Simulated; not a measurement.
# InH3 (triplet): one geometry, many settings at distance In1–H2 = 2.101 Å, part 2 of 2

Gaussian basis; the settings change from run to run. The steps go on from the part before.

### 6 MP2 on ROHF/def2-SVP

The input, in.yaml:

```yaml
crystal:
  periodic: [false, false, false]
  atoms:
    - {symbol: In, position_ang: [0.000000, 0.019928, -0.038062]}
    - {symbol: H, position_ang: [0.000000, -2.061735, -0.322456]}
    - {symbol: H, position_ang: [0.384545, -0.104146, 2.329142]}
    - {symbol: H, position_ang: [-0.384545, -0.104146, 2.329142]}
basis:
  gaussian: {orbitals: def2-SVP}
magnetization: {spin_polarized: false, initial_magnetization: 2}
correlation: {method: mp2, electrons: valence}
```

On the command line:

```sh
> dft run in.yaml --threads 1 --pin off --events-out ev --progress --plain --max-ram 2393MiB
```

The log of the run:

```text
Functional definition: HF
  name "HF"
  cite "Fock, Z. Phys. 61, 126 (1930) doi:10.1007/BF01340294"
  parent pbe
  exchange = exact_x
  correlation = 0
494 factors; integrals over basis functions are off by at most 6.3e-4 eV
mean field evaluation 1: about -5191.9865 eV, gradient 6.8e0 eV
mean field evaluation 2: about -5192.0101 eV, gradient 6.8e0 eV
mean field evaluation 4: about -5192.5528 eV, gradient 9.4e-1 eV
mean field evaluation 8: about -5192.5761 eV, gradient 4.2e-1 eV
mean field evaluation 16: about -5192.6185 eV, gradient 8.8e-5 eV
mean field -5192.61845392 eV, -190.8252084985 hartree, gradient 2.7e-6 eV, S^2 2.000000; 2 other end points of the search recorded, 0 dependent functions left out
mean field evaluation 32: about -5192.8774 eV, gradient 4.1e-1 eV
4 core orbitals not correlated: weight in the atoms' cores, before any rotation towards them, 1.000 or more for the frozen orbitals, at most 0.000 for the correlated occupied ones
reference -5192.61845392 eV, -190.8252084985 hartree; 9, 7 occupied and 28, 30 virtual orbitals, 494 factors
second order -2.42852397 eV of doubles, -0.07679590 eV of singles
Total energy: -5195.12377379 eV, -190.9172773054 hartree
```

It took 2.3 s on 1 thread of AMD EPYC, shared host.

### 7 CASCI(2,6)/def2-SVP

in.yaml, as its differences from that of step 6:

```diff
@@ -10,2 +10,2 @@
 magnetization: {spin_polarized: false, initial_magnetization: 2}
-correlation: {method: mp2, electrons: valence}
+correlation: {active_space: {window: {electrons: 2, orbitals: 6}, fixed_orbitals: true}}
```

The command is unchanged.

The log of the run:

```text
Functional definition: HF
  name "HF"
  cite "Fock, Z. Phys. 61, 126 (1930) doi:10.1007/BF01340294"
  parent pbe
  exchange = exact_x
  correlation = 0
494 factors; integrals over basis functions are off by at most 6.3e-4 eV
mean field evaluation 1: about -5191.9865 eV, gradient 6.8e0 eV
mean field evaluation 2: about -5192.0101 eV, gradient 6.8e0 eV
mean field evaluation 4: about -5192.5528 eV, gradient 9.4e-1 eV
mean field evaluation 8: about -5192.5761 eV, gradient 4.2e-1 eV
mean field evaluation 16: about -5192.6185 eV, gradient 8.8e-5 eV
mean field -5192.61845392 eV, -190.8252084985 hartree, gradient 2.7e-6 eV, S^2 2.000000; 2 other end points of the search recorded, 0 dependent functions left out
reference -5192.61845392 eV, -190.8252084985 hartree; 13, 11 occupied and 28, 30 virtual orbitals, 494 factors
state -5192.62606456 eV, -190.8254881842 hartree
Total energy: -5192.62606456 eV, -190.8254881842 hartree
```

Wall time 1.8 s (1 thread of AMD EPYC, shared host).

From the report: 16 determinants; active occupations 1.00, 1.00, 0.00, 0.00, 0.00, 0.00.

### 8 BCCD on UHF/def2-SVP

in.yaml, as its differences from that of step 7:

```diff
@@ -9,3 +9,4 @@
   gaussian: {orbitals: def2-SVP}
-magnetization: {spin_polarized: false, initial_magnetization: 2}
-correlation: {active_space: {window: {electrons: 2, orbitals: 6}, fixed_orbitals: true}}
+magnetization: {spin_polarized: true, initial_magnetization: 2}
+correlation: {method: bccd, electrons: outside_noble_gas}
+output: {forces: true}
```

The command is unchanged.

The log of the run:

```text
Functional definition: HF
  name "HF"
  cite "Fock, Z. Phys. 61, 126 (1930) doi:10.1007/BF01340294"
  parent pbe
  exchange = exact_x
  correlation = 0
494 factors; integrals over basis functions are off by at most 6.3e-4 eV
mean field evaluation 1: about -5191.9964 eV, gradient 6.3e0 eV
mean field evaluation 2: about -5192.0221 eV, gradient 6.3e0 eV
mean field evaluation 4: about -5192.8510 eV, gradient 1.0e0 eV
mean field evaluation 8: about -5192.8828 eV, gradient 8.4e-4 eV
mean field evaluation 16: about -5192.8317 eV, gradient 1.0e0 eV
mean field evaluation 32: about -5191.6185 eV, gradient 2.2e-1 eV
mean field evaluation 64: about -5189.7131 eV, gradient 6.6e0 eV
mean field evaluation 96: about -5190.5048 eV, gradient 1.8e-3 eV
mean field -5192.88283071 eV, -190.8349241663 hartree, gradient 2.6e-6 eV, S^2 2.072069; 4 other end points of the search recorded, 0 dependent functions left out
determinant -5192.88283071 eV, -190.8349241663 hartree, with singles and doubles -5195.17880516 eV, -190.9192996708 hartree
determinant -5191.62074403 eV, -190.7885433362 hartree, with singles and doubles -5193.96434151 eV, -190.8746689551 hartree
determinant -5190.50479476 eV, -190.7475329568 hartree, with singles and doubles -5192.74813274 eV, -190.8299741072 hartree
9 core orbitals not correlated: weight in the atoms' cores, before any rotation towards them, 0.998 or more for the frozen orbitals, at most 0.002 for the correlated occupied ones
reference -5192.88283071 eV, -190.8349241663 hartree; 4, 2 occupied and 28, 30 virtual orbitals, 494 factors
second order -1.60196264 eV of doubles, -0.00000000 eV of singles
cycle   1  -2.26644288 eV  change   -1.1e-1 eV  update   1.8e-2
cycle   2  -2.26369065 eV  change    2.8e-3 eV  update   6.1e-3
cycle   3  -2.26438091 eV  change   -6.9e-4 eV  update   2.8e-3
cycle   4  -2.26502594 eV  change   -6.5e-4 eV  update   1.3e-3
cycle   5  -2.26504730 eV  change   -2.1e-5 eV  update   6.6e-4
cycle   6  -2.26508300 eV  change   -3.6e-5 eV  update   3.5e-4
cycle   7  -2.26510824 eV  change   -2.5e-5 eV  update   1.5e-4
cycle   8  -2.26507292 eV  change    3.5e-5 eV  update   5.4e-5
cycle   9  -2.26504560 eV  change    2.7e-5 eV  update   1.9e-5
cycle  10  -2.26503651 eV  change    9.1e-6 eV  update   7.2e-6
cycle  11  -2.26503485 eV  change    1.7e-6 eV  update   2.7e-6
cycle  12  -2.26503494 eV  change   -8.9e-8 eV  update   1.1e-6
cycle  13  -2.26503496 eV  change   -1.7e-8 eV  update   4.7e-7
the calculation of the forces begins
Total energy: -5195.14786567 eV, -190.9181626656 hartree
Atom 0 at     0.000000     0.019928    -0.038062 Å, force    -0.000000    -1.210417    -0.522621 eV/Å
Atom 1 at     0.000000    -2.061735    -0.322456 Å, force     0.000000     1.234927     0.175923 eV/Å
Atom 2 at     0.384545    -0.104146     2.329142 Å, force     0.082614    -0.012255     0.173349 eV/Å
Atom 3 at    -0.384545    -0.104146     2.329142 Å, force    -0.082614    -0.012255     0.173349 eV/Å
Dipole moment:    -0.000000     0.151515     0.167933 e Å
```

It took 9 s on 1 thread of AMD EPYC, shared host.

From the report: ⟨S²⟩ of the determinant 2.072 (pure triplet: 2.00); correlation -2.2650 eV; largest double amplitude 0.10.

### 9 CCSDT on ROHF/def2-SVP

in.yaml, as its differences from that of step 8:

```diff
@@ -9,4 +9,3 @@
   gaussian: {orbitals: def2-SVP}
-magnetization: {spin_polarized: true, initial_magnetization: 2}
-correlation: {method: bccd, electrons: outside_noble_gas}
-output: {forces: true}
+magnetization: {spin_polarized: false, initial_magnetization: 2}
+correlation: {method: ccsdt, electrons: outside_noble_gas}
```

The command is unchanged.

The log of the run:

```text
Functional definition: HF
  name "HF"
  cite "Fock, Z. Phys. 61, 126 (1930) doi:10.1007/BF01340294"
  parent pbe
  exchange = exact_x
  correlation = 0
873 factors; integrals over basis functions are off by at most 2.2e-7 eV
mean field evaluation 1: about -5191.9855 eV, gradient 6.8e0 eV
mean field evaluation 2: about -5192.0100 eV, gradient 6.8e0 eV
mean field evaluation 4: about -5192.5527 eV, gradient 9.4e-1 eV
mean field evaluation 8: about -5192.5762 eV, gradient 4.2e-1 eV
mean field evaluation 16: about -5192.6185 eV, gradient 8.9e-5 eV
mean field evaluation 32: about -5192.6166 eV, gradient 2.8e-1 eV
mean field evaluation 64: about -5188.7407 eV, gradient 7.7e0 eV
mean field evaluation 96: about -5191.3510 eV, gradient 2.1e-3 eV
mean field -5192.61849936 eV, -190.8252101682 hartree, gradient 3.1e-6 eV, S^2 2.000000; 4 other end points of the search recorded, 0 dependent functions left out
mean field evaluation 128: about -5191.9951 eV, gradient 6.3e0 eV
determinant -5192.61849936 eV, -190.8252101682 hartree, with singles and doubles -5195.13789538 eV, -190.9177962644 hartree
determinant -5191.35100755 eV, -190.7786307035 hartree, with singles and doubles -5193.92375099 eV, -190.8731772810 hartree
determinant -5190.44419390 eV, -190.7453059162 hartree, with singles and doubles -5192.74384824 eV, -190.8298166547 hartree
9 core orbitals not correlated: weight in the atoms' cores, before any rotation towards them, 0.998 or more for the frozen orbitals, at most 0.002 for the correlated occupied ones
reference -5192.61849936 eV, -190.8252101682 hartree; 4, 2 occupied and 28, 30 virtual orbitals, 873 factors
second order -1.74405197 eV of doubles, -0.05945833 eV of singles
cycle   1  -2.22544127 eV  change   -4.2e-1 eV  update   7.0e-2
cycle   2  -2.51155694 eV  change   -2.9e-1 eV  update   4.1e-2
cycle   3  -2.54685539 eV  change   -3.5e-2 eV  update   2.1e-2
cycle   4  -2.56063668 eV  change   -1.4e-2 eV  update   1.0e-2
cycle   5  -2.56191815 eV  change   -1.3e-3 eV  update   4.5e-3
cycle   6  -2.56210249 eV  change   -1.8e-4 eV  update   1.4e-3
cycle   7  -2.56292580 eV  change   -8.2e-4 eV  update   5.1e-4
cycle   8  -2.56293328 eV  change   -7.5e-6 eV  update   2.0e-4
cycle   9  -2.56276024 eV  change    1.7e-4 eV  update   8.4e-5
cycle  10  -2.56278440 eV  change   -2.4e-5 eV  update   3.2e-5
cycle  11  -2.56279098 eV  change   -6.6e-6 eV  update   1.3e-5
cycle  12  -2.56279399 eV  change   -3.0e-6 eV  update   5.5e-6
cycle  13  -2.56279151 eV  change    2.5e-6 eV  update   2.3e-6
cycle  14  -2.56278941 eV  change    2.1e-6 eV  update   8.5e-7
cycle  15  -2.56278968 eV  change   -2.6e-7 eV  update   3.3e-7
cycle  16  -2.56279012 eV  change   -4.5e-7 eV  update   1.6e-7
Total energy: -5195.18128948 eV, -190.9193909681 hartree
```

Run time: 13 s. Hardware: 1 thread of AMD EPYC, shared host.

From the report: correlation -2.5628 eV; T1 0.054; largest double amplitude 0.13.

### 10 NEVPT4(SD)(6,5)/def2-SVP

in.yaml, as its differences from that of step 9:

```diff
@@ -8,4 +8,5 @@
 basis:
-  gaussian: {orbitals: def2-SVP}
+  gaussian: {orbitals: def2-SVP, point_charges: [{charge: 1.00, position_ang: [3.587, -0.452, 0.409]}]}
 magnetization: {spin_polarized: false, initial_magnetization: 2}
-correlation: {method: ccsdt, electrons: outside_noble_gas}
+correlation: {method: fic_nevpt4_sd, electrons: outside_noble_gas, active_space: {window: {electrons: 6, orbitals: 5}, states: [{multiplicity: 3, weights: [0.5, 0.5]}, {multiplicity: 5, weights: [1]}]}}
+accuracy: high
```

Same command.

The log of the run:

```text
Functional definition: HF
  name "HF"
  cite "Fock, Z. Phys. 61, 126 (1930) doi:10.1007/BF01340294"
  parent pbe
  exchange = exact_x
  correlation = 0
965 factors; integrals over basis functions are off by at most 2.2e-9 eV
mean field evaluation 1: about -5192.7562 eV, gradient 7.2e0 eV
mean field evaluation 2: about -5192.7632 eV, gradient 7.2e0 eV
mean field evaluation 4: about -5193.2813 eV, gradient 7.7e-1 eV
mean field evaluation 8: about -5193.2867 eV, gradient 4.5e-2 eV
mean field evaluation 16: about -5193.2889 eV, gradient 5.0e-2 eV
mean field evaluation 32: about -5192.4374 eV, gradient 5.4e0 eV
mean field -5193.28929891 eV, -190.8498615970 hartree, gradient 4.0e-8 eV, S^2 2.000000; 2 other end points of the search recorded, 0 dependent functions left out
reference -5193.28929891 eV, -190.8498615970 hartree; 13, 11 occupied and 28, 30 virtual orbitals, 965 factors
state -5193.36678230 eV, -190.8527090590 hartree
state -5191.34898074 eV, -190.7785562195 hartree
state -5193.36678230 eV, -190.8527090590 hartree; corrected -5195.62944234 eV, -190.9358602818 hartree
state -5191.34898074 eV, -190.7785562195 hartree; corrected -5193.61143067 eV, -190.8616997208 hartree
state -5189.02847234 eV, -190.6932791086 hartree
state -5189.02847234 eV, -190.6932791086 hartree; corrected -5190.36735484 eV, -190.7424821332 hartree
Total energy: -5192.49389567 eV, -190.8206310672 hartree
```

Run time: 7 s. Hardware: 1 thread of AMD EPYC, shared host.

From the report: 100 determinants; active occupations (of the averaged states) 2.00, 1.48, 1.00, 0.76, 0.75.

### 11 All runs side by side

Where basis and cores are those of an earlier FCI/def2-SVP run (-5195.1804 eV), and the state is the same kind, the miss against it is given. † marks a result that the program doubts.

```csv
level,correlated,functions,energy (eV),from FCI (meV),time
MP2 on UHF/def2-SVP,all,41,-5195.6032,,1.8 s
CCSD(T) on UHF/def2-mTZVP,outside noble gas,45,-5194.8898,,7.5 s
"NEVPT2(6,7)/def2-SVP †",outside noble gas,41,-5194.8095,370.9,15 s
CCSD on UHF/def2-SVPD,outside noble gas,56,-5195.2980,,11 s
MP2 on ROHF/def2-SVP,valence,41,-5195.1238,,2.3 s
"CASCI(2,6)/def2-SVP",,41,-5192.6261,2554.3,1.8 s
BCCD on UHF/def2-SVP,outside noble gas,41,-5195.1479,32.5,9 s
CCSDT on ROHF/def2-SVP,outside noble gas,41,-5195.1813,-0.9,13 s
"NEVPT4(SD)(6,5)/def2-SVP (mean of several states, beside a point charge)",outside noble gas,41,-5192.4939,,7 s
```

### 12 What came out

The summary covers parts 1 to 2.

```
quantity                         value
    runs                             9
quickest    CASCI(2,6)/def2-SVP, 1.8 s
 slowest  NEVPT2(6,7)/def2-SVP †, 15 s
```

In words: Total energies in different bases, with other cores or another treatment of relativity can't be set against each other. NEVPT2(6,7)/def2-SVP † took 8 times as long as CASCI(2,6)/def2-SVP; the jobs differ in more than the method. Among the correlated runs with a miss given, it spans -1 to +371 meV. Hartree-Fock, CASSCF and CASCI lack dynamic correlation by design.
